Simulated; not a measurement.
# TeAs2: structure types compared, part 3 of 3

Aim: relax 2 candidate structures of TeAs2 by the same steps and rank them by energy.

DFT PBE, scalar-relativistic, plane waves, PAW. The steps go on from the part before.

## Step 9: Relaxing cell and atoms (candidate B)

input.yaml

```yaml
crystal:
  lattice:
    - [-2.0151481117, 2.0151481117, 5.1385147045]
    - [2.0151481117, -2.0151481117, 5.1385147045]
    - [2.0151481117, 2.0151481117, -5.1385147045]
  atoms:
    - { symbol: Te, position: [0.0, 0.0, 0.0] }
    - { symbol: As, position: [0.6150326328, 0.6150326328, 0.0] }
    - { symbol: As, position: [0.3849673672, 0.3849673672, 0.0] }
basis:
  ecutwfc: 420
kpoints:
  mp_grid: { grid: [16, 16, 16] }
hamiltonian:
  xc: pbe
scf:
  occupations: { method: gaussian, width: 0.1 }
output:
  forces: true
  stress: true
  eigenvalues: true
relax:
  adjacent_minimum: "off"
  f_tol: 0.01
  max_steps: 80
  cell: { stress_tol: 0.05 }
```

Run with:

```bash
$ dft run input.yaml --threads 1 --pin off --max-ram 2560MiB --backend cpu --events-out ev --progress --plain --runs-dir out
```

Standard output:

```text
Warning: RAYON_NUM_THREADS=1 ignored (pool sized by the plan → 1); use --threads N
basis.fft_grid_basis auto: the FFT boxes are laid along the combinations [[1, 0, 1], [0, 1, 1], [0, 0, 1]] of the cell's own vectors, 4.030, 4.030 and 5.876 Å long. The dense box has 27×27×40 points. Along the cell's own vectors, as sized, it would have 40×40×40, 2.19 times as many. Of the 16 symmetry operations that the crystal satisfies within crystal.symmetry.tolerance (time reversal apart; of a slab, those that keep its plane) the dense box along the cell's own vectors carries 16, and the one as laid loses 12 of those. basis.fft_grid_basis: typed keeps the cell's own vectors: state it where this run's energies or levels are differenced outside the engine with another run's, or held beside a run that keeps those vectors.
Engine: dft, x86_64-unknown-linux-gnu
Pseudopotentials: kind: paw
Pseudopotential: Te, paw, valence charge 16, recommended cutoff 420 eV (normal), Te.paw
Pseudopotential: As, paw, valence charge 15, recommended cutoff 420 eV (normal), As.paw
Functional definition: PBE
  parameter kappa = 0.804
  parameter beta = 0.06672455060314922
  exchange = pbe_x(kappa = kappa, mu = beta*pi^2/3)
  correlation = pbe_c(beta = beta)
Crystal: 3 atoms, lattice volume = 83.466 Å³
Basis set: ecut = 420 eV, 1637 PW (Γ), FFT grids on a1+a3, a2+a3, a3, exchange–correlation on 54×54×80 points (8 copies of the dense FFT grid, shifted against one another)
Bands: 28, of which v1, the nominal top of the filled ones, is band 23 counted from 1 (22 counted from 0)
Symmetry: 16 space group operations
Space group: I4/mmm (ITA 139), of the structure as read, at distance tolerance 4.4e-5 Å
k-points: 349 of 4096
Non-local potential: Te, projectors of the file, l = 0: 2, l = 1: 2, l = 2: 2, l = 3: 2
Non-local potential: As, projectors of the file, l = 0: 2, l = 1: 2, l = 2: 3, l = 3: 1
PAW form: soft (Blöchl's): semilocal exchange-correlation on the pseudo side does not see the compensation charge
PAW one-centre angular grid: Te, 590 points (default); XC on 64 Gauss nodes
PAW one-centre angular grid: As, 590 points (default); XC on 64 Gauss nodes
Initial density: superposition of atomic densities (neutral atoms: chi_scale 0, normalization atom), corrected by the library's trained network
Initial wavefunctions: pseudopotential atomic-orbital guess
Functional: x = pbe(κ = 0.804, μ = 0.2195149727645171), c = pbe(β = 0.06672455060314922)
SCF iter   1: F=—  HF=-16691.010186 eV  |F-HF|=—  |Δ(HF+E_count)|=         —  Δρ=4.32e-3  dr2=2.53e-2  ethr=1.77e-3  ⟨swp⟩=6.5  Hψ=42912  notcnv=0
preconditioner: auto → LDOS  [metal: Δε(μ)=0.001 eV  Ē_g=8.643 eV  σ=0.100 eV  W_gap=0.00  n_scr=24 (ndim 8)  ℏωp=16.3 eV  f_vac=0.022  D(μ)=1.97/eV (n_scr^D=10)  β→1.0]
SCF iter   2: F=—  HF=-16691.005460 eV  |F-HF|=—  |Δ(HF+E_count)|=   4.73e-3  Δρ=8.92e-4  dr2=1.23e-3  ethr=5.50e-5  ⟨swp⟩=2.6  Hψ=15490  notcnv=0  defer=31
SCF iter   3: F=—  HF=-16691.005345 eV  |F-HF|=—  |Δ(HF+E_count)|=   1.15e-4  Δρ=5.68e-4  dr2=4.60e-4  ethr=2.66e-6  ⟨swp⟩=2.0  Hψ=16063  notcnv=0  defer=31
SCF iter   4: F=—  HF=-16691.005111 eV  |F-HF|=—  |Δ(HF+E_count)|=   2.35e-4  Δρ=8.72e-5  dr2=8.22e-6  ethr=1.00e-6  ⟨swp⟩=2.0  Hψ=15906  notcnv=0  defer=31
SCF iter   5: F=—  HF=-16691.005095 eV  |F-HF|=—  |Δ(HF+E_count)|=   1.53e-5  Δρ=3.03e-5  dr2=1.21e-6  ethr=1.79e-8  ⟨swp⟩=2.0  Hψ=17635  notcnv=0  defer=31
SCF iter   6: F=-16691.005095 eV  HF=-16691.005095 eV  |F-HF|=6.93e-9  |Δ(HF+E_count)|=   1.71e-7  Δρ=7.98e-6  dr2=6.15e-8  ethr=2.17e-10  ⟨swp⟩=5.5  Hψ=48882  notcnv=0
SCF 1 converged in 6 iterations: F = -16691.005095 eV  dr2 = 6.15e-8
relax step   1: F+E_penalty+E_count = -16691.00509539 eV  Δ(F+E_penalty+E_count) = +0.000e0 eV  max|allowed force component| = 1.815e-1 eV/Å  Δτ_max = 0.0000 Å  P = -0.470 GPa  Ω = 83.466 Å³  (6 SCF iters, dr2 threshold 1.00e-7 eV, accepted)
Crystal: 3 atoms, lattice volume = 81.435 Å³
Basis set: ecut = 420 eV, 1597 PW (Γ), FFT grids on a1+a3, a2+a3, a3, exchange–correlation on 54×54×80 points (8 copies of the dense FFT grid, shifted against one another)
Initial density: handed on by an earlier stage of this run
Initial wavefunctions: those handed on with the density
iter 1 solved again at ethr=4.74e-6 eV; its pass at ethr=3.10e-3 eV (dr2=2.18e-3 eV) is discarded
SCF iter   1: F=—  HF=-16691.017886 eV  |F-HF|=—  |Δ(HF+E_count)|=         —  Δρ=1.42e-3  dr2=2.29e-3  ethr=4.74e-6  ⟨swp⟩=2.0  Hψ=52442  notcnv=0
preconditioner: auto → LDOS  [metal: Δε(μ)=0.015 eV  Ē_g=8.731 eV  σ=0.100 eV  W_gap=0.08  n_scr=24 (ndim 8)  ℏωp=16.5 eV  f_vac=0.019  D(μ)=1.84/eV (n_scr^D=10)  β→1.0]
SCF iter   2: F=—  HF=-16691.017268 eV  |F-HF|=—  |Δ(HF+E_count)|=   6.18e-4  Δρ=2.79e-4  dr2=7.04e-5  ethr=4.74e-6  ⟨swp⟩=2.0  Hψ=12524  notcnv=0
SCF iter   3: F=—  HF=-16691.017269 eV  |F-HF|=—  |Δ(HF+E_count)|=   1.44e-6  Δρ=9.98e-5  dr2=1.82e-5  ethr=1.53e-7  ⟨swp⟩=3.0  Hψ=16678  notcnv=0
SCF iter   4: F=—  HF=-16691.017264 eV  |F-HF|=—  |Δ(HF+E_count)|=   5.37e-6  Δρ=2.65e-5  dr2=7.14e-7  ethr=3.96e-8  ⟨swp⟩=3.0  Hψ=16427  notcnv=0
SCF iter   5: F=-16691.017264 eV  HF=-16691.017264 eV  |F-HF|=1.25e-8  |Δ(HF+E_count)|=   8.28e-9  Δρ=5.57e-6  dr2=3.11e-8  ethr=6.52e-10  ⟨swp⟩=6.8  Hψ=43728  notcnv=0
SCF 2 converged in 5 iterations: F = -16691.017264 eV  dr2 = 3.11e-8
relax step   2: F+E_penalty+E_count = -16691.01726378 eV  Δ(F+E_penalty+E_count) = -1.217e-2 eV  max|allowed force component| = 1.596e-1 eV/Å  Δτ_max = 0.0039 Å  P = +0.393 GPa  Ω = 81.435 Å³  energy of the carried Pulay correction = +2.725e-4 eV  (5 SCF iters, dr2 threshold 3.00e-7 eV, accepted)
Crystal: 3 atoms, lattice volume = 81.450 Å³
iter 1 solved again at ethr=9.42e-7 eV; its pass at ethr=3.10e-3 eV (dr2=4.33e-4 eV) is discarded
SCF iter   1: F=—  HF=-16691.018259 eV  |F-HF|=—  |Δ(HF+E_count)|=         —  Δρ=7.97e-4  dr2=4.18e-4  ethr=9.42e-7  ⟨swp⟩=2.0  Hψ=48752  notcnv=0
preconditioner: auto → LDOS  [metal: Δε(μ)=0.014 eV  Ē_g=8.686 eV  σ=0.100 eV  W_gap=0.08  n_scr=24 (ndim 8)  ℏωp=16.5 eV  f_vac=0.016  D(μ)=1.77/eV (n_scr^D=10)  β→1.0]
SCF iter   2: F=—  HF=-16691.018182 eV  |F-HF|=—  |Δ(HF+E_count)|=   7.77e-5  Δρ=1.80e-4  dr2=3.10e-5  ethr=9.08e-7  ⟨swp⟩=2.0  Hψ=16074  notcnv=0
SCF iter   3: F=—  HF=-16691.018173 eV  |F-HF|=—  |Δ(HF+E_count)|=   8.70e-6  Δρ=5.66e-5  dr2=3.33e-6  ethr=6.74e-8  ⟨swp⟩=2.0  Hψ=16079  notcnv=0
SCF iter   4: F=-16691.018169 eV  HF=-16691.018169 eV  |F-HF|=8.07e-9  |Δ(HF+E_count)|=   3.47e-6  Δρ=1.64e-5  dr2=2.55e-7  ethr=6.52e-10  ⟨swp⟩=4.1  Hψ=43890  notcnv=0
SCF 3 converged in 4 iterations: F = -16691.018169 eV  dr2 = 2.55e-7
relax step   3: F+E_penalty+E_count = -16691.01816932 eV  Δ(F+E_penalty+E_count) = -9.055e-4 eV  max|allowed force component| = 9.636e-2 eV/Å  Δτ_max = 0.0151 Å  P = -0.308 GPa  Ω = 81.450 Å³  energy of the carried Pulay correction = +2.705e-4 eV  (4 SCF iters, dr2 threshold 3.00e-7 eV, accepted)
Crystal: 3 atoms, lattice volume = 81.205 Å³
iter 1 solved again at ethr=1.11e-7 eV; its pass at ethr=3.10e-3 eV (dr2=5.10e-5 eV) is discarded
SCF iter   1: F=—  HF=-16691.018850 eV  |F-HF|=—  |Δ(HF+E_count)|=         —  Δρ=2.30e-4  dr2=5.72e-5  ethr=1.11e-7  ⟨swp⟩=2.2  Hψ=48376  notcnv=0
preconditioner: auto → LDOS  [metal: Δε(μ)=0.010 eV  Ē_g=8.708 eV  σ=0.100 eV  W_gap=0.06  n_scr=24 (ndim 8)  ℏωp=16.5 eV  f_vac=0.016  D(μ)=1.78/eV (n_scr^D=10)  β→1.0]
SCF iter   2: F=—  HF=-16691.018834 eV  |F-HF|=—  |Δ(HF+E_count)|=   1.66e-5  Δρ=5.38e-5  dr2=2.30e-6  ethr=1.11e-7  ⟨swp⟩=2.0  Hψ=12656  notcnv=0
SCF iter   3: F=—  HF=-16691.018833 eV  |F-HF|=—  |Δ(HF+E_count)|=   2.32e-7  Δρ=1.50e-5  dr2=2.43e-7  ethr=6.52e-10  ⟨swp⟩=7.0  Hψ=45363  notcnv=0
SCF iter   4: F=-16691.018833 eV  HF=-16691.018833 eV  |F-HF|=5.79e-9  |Δ(HF+E_count)|=   4.00e-7  Δρ=4.84e-6  dr2=1.92e-8  ethr=5.29e-10  ⟨swp⟩=5.3  Hψ=37202  notcnv=0
SCF 4 converged in 4 iterations: F = -16691.018833 eV  dr2 = 1.92e-8
relax step   4: F+E_penalty+E_count = -16691.01883293 eV  Δ(F+E_penalty+E_count) = -6.636e-4 eV  max|allowed force component| = 3.344e-3 eV/Å  Δτ_max = 0.0020 Å  P = -0.036 GPa  Ω = 81.205 Å³  energy of the carried Pulay correction = +3.039e-4 eV  (4 SCF iters, dr2 threshold 3.00e-7 eV, accepted)
Crystal: 3 atoms, lattice volume = 81.047 Å³
Basis set: ecut = 420 eV, 1589 PW (Γ), FFT grids on a1+a3, a2+a3, a3, exchange–correlation on 54×54×80 points (8 copies of the dense FFT grid, shifted against one another)
iter 1 solved again at ethr=9.76e-9 eV; its pass at ethr=3.10e-3 eV (dr2=4.49e-6 eV) is discarded
SCF iter   1: F=—  HF=-16691.018892 eV  |F-HF|=—  |Δ(HF+E_count)|=         —  Δρ=8.88e-5  dr2=4.35e-6  ethr=9.76e-9  ⟨swp⟩=3.0  Hψ=55282  notcnv=0
preconditioner: auto → LDOS  [metal: Δε(μ)=0.012 eV  Ē_g=8.712 eV  σ=0.100 eV  W_gap=0.07  n_scr=24 (ndim 8)  ℏωp=16.5 eV  f_vac=0.015  D(μ)=1.77/eV (n_scr^D=10)  β→1.0]
SCF iter   2: F=—  HF=-16691.018892 eV  |F-HF|=—  |Δ(HF+E_count)|=   3.95e-7  Δρ=1.22e-5  dr2=1.45e-7  ethr=9.45e-9  ⟨swp⟩=2.0  Hψ=12566  notcnv=0
SCF iter   3: F=—  HF=-16691.018892 eV  |F-HF|=—  |Δ(HF+E_count)|=   1.57e-8  Δρ=5.71e-6  dr2=4.53e-8  ethr=3.20e-11  ⟨swp⟩=7.2  Hψ=45551  notcnv=0
SCF iter   4: F=-16691.018892 eV  HF=-16691.018892 eV  |F-HF|=1.06e-10  |Δ(HF+E_count)|=   1.01e-8  Δρ=9.93e-7  dr2=8.60e-10  ethr=3.20e-11  ⟨swp⟩=5.0  Hψ=34898  notcnv=0
SCF 5 converged in 4 iterations: F = -16691.018892 eV  dr2 = 8.60e-10
relax step   5: F+E_penalty+E_count = -16691.01889191 eV  Δ(F+E_penalty+E_count) = -5.899e-5 eV  max|allowed force component| = 3.477e-3 eV/Å  Δτ_max = 0.0019 Å  P = -0.002 GPa  Ω = 81.047 Å³  energy of the carried Pulay correction = +3.254e-4 eV  (4 SCF iters, dr2 threshold 1.47e-8 eV, accepted)
Initial wavefunctions: pseudopotential atomic-orbital guess (no wavefunctions were taken with the density)
iter 1 solved again at ethr=5.60e-8 eV; its pass at ethr=3.10e-3 eV (dr2=2.58e-5 eV) is discarded
SCF iter   1: F=—  HF=-16691.018567 eV  |F-HF|=—  |Δ(HF+E_count)|=         —  Δρ=2.13e-5  dr2=6.97e-8  ethr=5.60e-8  ⟨swp⟩=3.1  Hψ=65959  notcnv=0
preconditioner: auto → LDOS  [metal: Δε(μ)=0.013 eV  Ē_g=8.712 eV  σ=0.100 eV  W_gap=0.07  n_scr=24 (ndim 8)  ℏωp=16.5 eV  f_vac=0.015  D(μ)=1.77/eV (n_scr^D=10)  β→1.0]
SCF iter   2: F=—  HF=-16691.018568 eV  |F-HF|=—  |Δ(HF+E_count)|=   1.19e-6  Δρ=6.97e-6  dr2=2.89e-8  ethr=1.51e-10  ⟨swp⟩=2.3  Hψ=18033  notcnv=0
SCF iter   3: F=—  HF=-16691.018568 eV  |F-HF|=—  |Δ(HF+E_count)|=   9.60e-8  Δρ=1.50e-6  dr2=1.49e-9  ethr=6.28e-11  ⟨swp⟩=2.0  Hψ=17861  notcnv=0
SCF iter   4: F=—  HF=-16691.018568 eV  |F-HF|=—  |Δ(HF+E_count)|=   3.32e-9  Δρ=3.87e-7  dr2=9.58e-11  ethr=3.25e-12  ⟨swp⟩=2.0  Hψ=16110  notcnv=0
SCF iter   5: F=-16691.018568 eV  HF=-16691.018568 eV  |F-HF|=3.64e-12  |Δ(HF+E_count)|=  5.46e-11  Δρ=8.96e-8  dr2=3.54e-12  ethr=1.00e-12  ⟨swp⟩=7.2  Hψ=50293  notcnv=0
SCF 6 converged in 5 iterations: F = -16691.018568 eV  dr2 = 3.54e-12
relax step   6: F+E_penalty+E_count = -16691.01856794 eV  Δ(F+E_penalty+E_count) = +3.240e-4 eV  max|allowed force component| = 3.497e-3 eV/Å  Δτ_max = 0.0000 Å  P = -0.002 GPa  Ω = 81.047 Å³  stress off target by 1.06e-2 GPa  SCF on the basis re-selected at this cell (its energy is not comparable with the rows above)  (5 SCF iters)
basis re-selected at this cell: Δ(F+E_penalty+E_count) = +3.240e-4 eV, ΔP = -0.001 GPa vs the last step (what re-selecting the basis moved, of the pressure what is left beyond the Pulay correction that the steps carried, after the strain that the cell walked since its last selection, with what the two solves' SCF thresholds leave and, on support functions, any second-order correction that the steps lacked; it is no measure of the basis error at this ecutwfc). This SCF's stress stands 1.06e-2 GPa from its target on what of the cell is left free (relax.cell.stress_tol is 5.00e-2 GPa) and its largest allowed force component is 3.50e-3 eV/Å (relax.f_tol is 1.00e-2 eV/Å): within both
SCF converged after 5 iterations
Free energy (F): -16691.018568 eV
Harris-Foulkes:  -16691.018568 eV  (|F-HF|=3.64e-12)
Internal energy: -16691.009707 eV  (E = F + TS)
E sigma→0 (E₀):  -16691.014138 eV
Entropy (-TS):   -0.008861 eV (-2.954 meV/atom)
Fermi energy:    9.109666 eV
--- Per-component energies (eV) ---
  E_band       = -773.889940
  E_kinetic    = 382.968182
  E_local      = -5035.248770  (includes V_loc(G=0)·N_el)
  E_nonlocal   = -1652.701414
  E_hartree    = 2851.807872
  E_xc         = -281.510256
  E_vxc        = -260.775764  (∫ρ·V_xc dr)
  E_paw        = -8330.125789  (= ΣΔE_a)
  E_vpaw       = 88.252327  (= ΣTr[D̂ρ^β])
  E_aug_tail   = -0.000166  (compensation charges beyond the density's cutoff)
  E_ewald      = -4626.199366
  E_smearing   = -0.008861  (= −TS)
  E_closure    = 0.000000  (closes the sum)
  Σ components = -16691.018568   (vs F -16691.018568, Δ=0.00e0)
--- Forces (eV/Å), atoms counted from 1 ---
  atom   1  Te     0.00000000     0.00000000    -0.00000000
  atom   2  As     0.00000000    -0.00000000     0.00349673
  atom   3  As     0.00000000     0.00000000    -0.00349673
  max |Σ_I F_I| component: 2.17e-19 eV/Å
--- Stress (GPa, compression-positive) ---
        0.001833       0.000000       0.000000
        0.000000       0.001833      -0.000000
        0.000000      -0.000000      -0.010576
  P = ⅓ Tr σ = -0.0023 GPa (-0.023 kbar)
--- Band table (eV; the first three rows and the last of 349) ---
  k-point 0: bands = ["-28.5234", "-28.5185", "-28.4685", "-28.4685", "-28.4609", "-27.0206", "-26.9910", "-26.9901", "-26.9861", "-26.9853", "-26.9777", "-26.9777", "-26.9296", "-26.9296", "-26.8804", "-5.3517", "-0.2044", "0.2067", "4.8229", "5.3556", "5.3556", "7.3240", "9.1488", "9.1488", "12.1190", "12.1809", "12.1809", "14.5638"]
  k-point 1: bands = ["-28.5231", "-28.5186", "-28.4686", "-28.4685", "-28.4608", "-27.0206", "-26.9910", "-26.9902", "-26.9860", "-26.9853", "-26.9777", "-26.9777", "-26.9296", "-26.9296", "-26.8804", "-5.2867", "-0.1764", "0.0386", "4.7071", "5.2084", "5.8312", "6.9952", "9.0059", "9.5848", "11.4803", "12.1773", "12.4472", "14.4763"]
  k-point 2: bands = ["-28.5224", "-28.5188", "-28.4687", "-28.4686", "-28.4605", "-27.0206", "-26.9908", "-26.9905", "-26.9858", "-26.9852", "-26.9778", "-26.9777", "-26.9297", "-26.9295", "-26.8802", "-5.0936", "-0.3752", "-0.0990", "4.7165", "4.8352", "6.4477", "6.8014", "8.6474", "9.9891", "10.4137", "12.2882", "13.2364", "14.2352"]
  k-point 348: bands = ["-28.5234", "-28.5185", "-28.4685", "-28.4685", "-28.4609", "-27.0209", "-26.9913", "-26.9897", "-26.9858", "-26.9857", "-26.9786", "-26.9786", "-26.9288", "-26.9288", "-26.8801", "-5.1406", "-1.2241", "0.1877", "5.1288", "5.1288", "7.2678", "8.3313", "10.1524", "10.1524", "10.6770", "11.7101", "11.8962", "11.8962"]
--- Relaxed structure (5 steps of the walk, 5 accepted, 1 SCFs on fresh bases) ---
  F+E_penalty+E_count = -16691.01856794 eV   max|allowed force component| = 3.497e-3 eV/Å   (the final SCF, on the basis selected at the relaxed cell)
  cell:  # Å, volume = 81.0470 Å³
    - [-1.985153935955058, 1.985153935955058, 5.141483723906328]
    - [1.985153935955058, -1.985153935955058, 5.141483723906328]
    - [1.985153935955058, 1.985153935955058, -5.141483723906328]
  atoms:
    - { symbol: Te, position: [2.109952456759585e-20, 2.1099524567595665e-20, -2.5411367172520992e-34] }
    - { symbol: As, position: [0.616869096188578, 0.616869096188578, 1.7415501131349336e-34] }
    - { symbol: As, position: [0.3831309038114222, 0.3831309038114222, 2.047251970773757e-34] }
```

It took 2 min on 1 thread of Intel Xeon 6975P-C (Granite Rapids), shared host; peak memory 0.89 GiB.

The steps of the relaxation:

```
step  energy from step 1 (eV/cell)  largest force component (eV/Å)  pressure (GPa)  volume (Å³)
   1                        0.0000                          0.1815           -0.47        83.47
   2                       -0.0122                          0.1596            0.39        81.44
   3                       -0.0131                          0.0964           -0.31        81.45
   4                       -0.0137                          0.0033           -0.04        81.20
   5                       -0.0138                          0.0035            0.00        81.05
   6                       -0.0135                          0.0035            0.00        81.05
```

Step 1 is the start. Step 6 repeats the geometry before it on a plane-wave basis chosen anew for that cell, so its energy need not be comparable with the rows above.

Lengths and angles in the start's conventional setting:

|  | before | after | change |
| --- | --- | --- | --- |
| a (Å) | 4.030 | 3.970 | -1.5 % |
| b (Å) | 4.030 | 3.970 | -1.5 % |
| c (Å) | 10.277 | 10.283 | +0.1 % |
| volume (Å³/atom) | 27.82 | 27.02 | -2.9 % |
| shortest distance (Å) | 2.364 | 2.404 | +1.7 % |
| space group (0.01 Å) | I4/mmm | I4/mmm | same |

The run keeps the 16 symmetry operations of the start, so it could not have lowered the symmetry.

## Step 10: What came out

What follows sums up all 3 parts.

Formation energies count from the elements, computed with the same settings in runs not shown here.

| candidate | start | space group at the end | atoms | volume (Å³/atom) | energy above the lowest (meV/atom) | gap on the mesh (eV) | formation energy (eV/atom) |
| --- | --- | --- | --- | --- | --- | --- | --- |
| A | structure listed in a database for this formula (I4_1/amd, No. 141) | I4_1/amd | 6 | 24.62 | 0.0 | 0.00 | +0.208 |
| B | MoSi2 (C11b) type (I4/mmm, No. 139) | I4/mmm | 3 | 27.02 | 197.6 | 0.00 | +0.405 |

What this shows: The lowest is A, in I4_1/amd; B follows 198 meV/atom higher. The ranking holds among these candidates alone. The lowest formation energy here, +0.21 eV/atom, is positive, so the elements lie lower than the structures tried; another structure of the compound can lie lower. The runs treat Te without spin-orbit coupling. Where a structure here is layered, its layers are held mostly by dispersion, which this level lacks, so their spacing and the stiffness across them are unreliable there.
